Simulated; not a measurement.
Debugging a point defect in a supercell of CsK3, space group Fm-3m (unnamed code's Python interface).

Contents of `csk3.xyz`:
```text
4
Lattice="0.0 5.54686243 5.54686243 5.54686243 0.0 5.54686243 5.54686243 5.54686243 0.0" Properties=species:S:1:pos:R:3 pbc="T T T"
K     2.77343122    2.77343122    2.77343122
K     8.32029364    8.32029364    8.32029364
K     5.54686243    5.54686243    5.54686243
Cs    0.00000000    0.00000000    0.00000000
```

`csk3_defect.py`:
```python
# -*- coding: utf-8 -*-
"""Point defect (substitution) in CsK3."""

import dft as az
import numpy as np

FUNCTIONAL = "pbesol"
ECUT = 450
K_SPACING = 0.5
SMEARING = "cold"
SCF_TOL = 1e-09

system = az.Crystal.from_extxyz("csk3.xyz")
host = system.supercell(2, 2, 1)
defective = host.substitution("Li", at=[0.75, 0.75, 0.75], replaces="K")

def settled(structure):
    return (
        structure.calculation()
        .functional(FUNCTIONAL)
        .basis(ECUT)
        .kpoints(spacing=K_SPACING)
        .occupations(SMEARING, width=100 * az.meV)
        .scf(tolerance=SCF_TOL)
        .band_table()
    )


perfect = settled(host).run(threads=1, backend="cpu").report
calculation = (
    settled(defective)
    .relax(force_tolerance=0.03, max_steps=25)
)
done = calculation.run(threads=1, backend="cpu")
summary = done.report

n_host, n_defect = len(perfect["lattice"]["sites"]), len(summary["lattice"]["sites"])
print(f"perfect cell: {n_host} atoms, F = {perfect['free_energy_ev']:.4f} eV")
print(f"defect cell:  {n_defect} atoms, F = {summary['free_energy']:.4f} eV")
# chemical potentials are still to be added to this difference
print(f"difference {summary['free_energy_ev'] - perfect['free_energy_ev']:.4f} eV (no chemical potentials)")

for label, run in (("perfect", perfect), ("defect", summary)):
    levels, filled = np.array(run["eigenvalues_ev"][0]), np.array(run["occupations"][0])
    top = int(np.argmin(np.abs(levels - run["fermi_energy_ev"])))
    window = slice(max(top - 3, 0), top + 4)
    print(label, "levels near E_F at the first k-point:", ", ".join(f"{e - run['fermi_energy_ev']:.2f} ({f:.2f})" for e, f in zip(levels[window], filled[window])))

pull = np.linalg.norm(summary["forces_ev_ang"], axis=1)
for atom in np.argsort(-pull)[:5]:
    print(f"force on {done.lattice.sites[atom].symbol}{atom}: {pull[atom]:.3f} eV/A")
```

```console
$ python csk3_defect.py
perfect cell: 16 atoms, F = -40536.5850 eV
Traceback (most recent call last):
  File "csk3_defect.py", line 39, in <module>
    print(f"defect cell:  {n_defect} atoms, F = {summary['free_energy']:.4f} eV")
                                                 ~~~~~~~^^^^^^^^^^^^^^^
KeyError: 'free_energy'
```

Find the fault and give the corrected script.

The fault: the report has no such key (the free energy stands under free_energy_ev). The correction:

```diff
--- before
+++ after
@@ -38,3 +38,3 @@
 print(f"perfect cell: {n_host} atoms, F = {perfect['free_energy_ev']:.4f} eV")
-print(f"defect cell:  {n_defect} atoms, F = {summary['free_energy']:.4f} eV")
+print(f"defect cell:  {n_defect} atoms, F = {summary['free_energy_ev']:.4f} eV")
 # chemical potentials are still to be added to this difference
```

With that change:

```console
$ python csk3_defect.py
perfect cell: 16 atoms, F = -40536.5850 eV
defect cell:  16 atoms, F = -39222.9474 eV
difference 1313.6376 eV (no chemical potentials)
perfect levels near E_F at the first k-point: -1.04 (2.00), -0.79 (2.00), -0.70 (2.00), 0.01 (0.67), 0.38 (0.00), 0.61 (0.00), 0.61 (0.00)
defect levels near E_F at the first k-point: -0.99 (2.00), -0.75 (2.00), -0.68 (2.00), 0.01 (0.71), 0.47 (0.00), 0.55 (0.00), 0.57 (0.00)
force on Li1: 0.006 eV/A
force on Cs7: 0.003 eV/A
force on Cs11: 0.003 eV/A
force on K0: 0.003 eV/A
force on K12: 0.002 eV/A
```

What to keep in mind:
- Absolute energies stand on the zero of these potentials, so only differences at equal settings mean something. A total without «per atom» is that of the whole cell that was run.
- The computed bands are complete only to about 0.7 eV above the Fermi level.
- For a metal this mesh is far too coarse, so the numbers only illustrate the procedure.
- The difference holds no chemical potentials.
- Errors of mesh and smearing per atom add up over the supercell, so the energy can be off by tenths of an eV.
- Each cell's levels count from its own Fermi level and aren't aligned; one k-point can hide that the defect cell is metallic.
- The structure comes from a database of computed cells and needn't be a stable or known phase.
- Levels are Kohn-Sham eigenvalues on this mesh, without spin-orbit coupling.
- The supercell is small, so the defect meets its images and the energies aren't those of an isolated defect; a partly filled defect level may also lower its energy by spin or distortion. For a charged cell the difference holds no correction, alignment or term for the electrons' reservoir.
- Wall time of the script: 2.6 min on 1 thread of Arm Neoverse V2 (shared host), peak memory 1.7 GiB.
